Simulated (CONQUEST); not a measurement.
**Si under changes of volume**

One of the cells (20.165 Å³/atom); the others are scaled copies at fixed shape and fractional positions:

```
CELL_PARAMETERS angstrom
3.84928 0.00000 0.00000
0.00000 3.84928 0.00000
0.00000 0.00000 5.44370
ATOMIC_POSITIONS crystal
Si 0.00000 0.00000 0.50000
Si 0.50000 0.50000 0.00000
Si 0.00000 0.50000 0.25000
Si 0.50000 0.00000 0.75000
```

* Program: CONQUEST 1.3
* Functional: PBE
* Potentials or basis: PseudoDojo NC PBE, SZP, grid of 36 × 36 × 60 points
* k mesh: 7 × 7 × 5
* Occupations: fermi-dirac, width 0.05 eV
* Spin: no spin polarisation

| volume (Å³/atom) | energy over the lowest point (meV/atom) | pressure (GPa) | gap on the mesh (eV) |
| --- | --- | --- | --- |
| 18.955 | 107.63 | 14.1 | 0.61 |
| 19.358 | 75.21 | 11.6 | 0.64 |
| 19.761 | ? | ? | ? |
| 20.165 | 29.16 | 6.7 | 0.71 |
| 20.568 | 14.80 | 4.6 | 0.74 |
| 20.971 | 5.35 | 2.8 | 0.77 |
| 21.375 | 0.00 | 1.4 | 0.80 |

Problem. What does the run at 19.761 Å³/atom give?

Solution. Energy over the lowest point 49.10 meV/atom; pressure 9.2 GPa; gap on the mesh 0.68 eV.

Worked out: A Birch-Murnaghan fit of order 3 (a polynomial in V^(-2/3)) to the other rows has its minimum at 21.70 Å³/atom, just outside them, with B0 = V·E''(V) = 79 GPa and B' = 4.4. It gives 49.21 meV/atom at 19.761 Å³/atom, against the run's 49.10, and -dE/dV = 9.1 GPa, against 9.2. A straight line through the other rows of the gap, of slope 1.6 eV per unit of ln V, gives 0.68 eV, against the run's 0.68.

Energies are extrapolated to zero smearing.

Caveats: the atomic basis is small; an odd mesh through Γ misses points on the zone boundary, where band edges often lie; the basis of atomic orbitals isn't converged, which shifts pressures, moduli and gaps; the run breaks the cell's symmetry a little (some runs).

Run times: 7 timed runs behind this (PBE equation of state) needed 11 to 16 s of wall time each (median 12 s), on one thread of AMD EPYC 9R45 (Zen 5). Launch command: `Conquest`. The hosts were shared, so the times are rough.
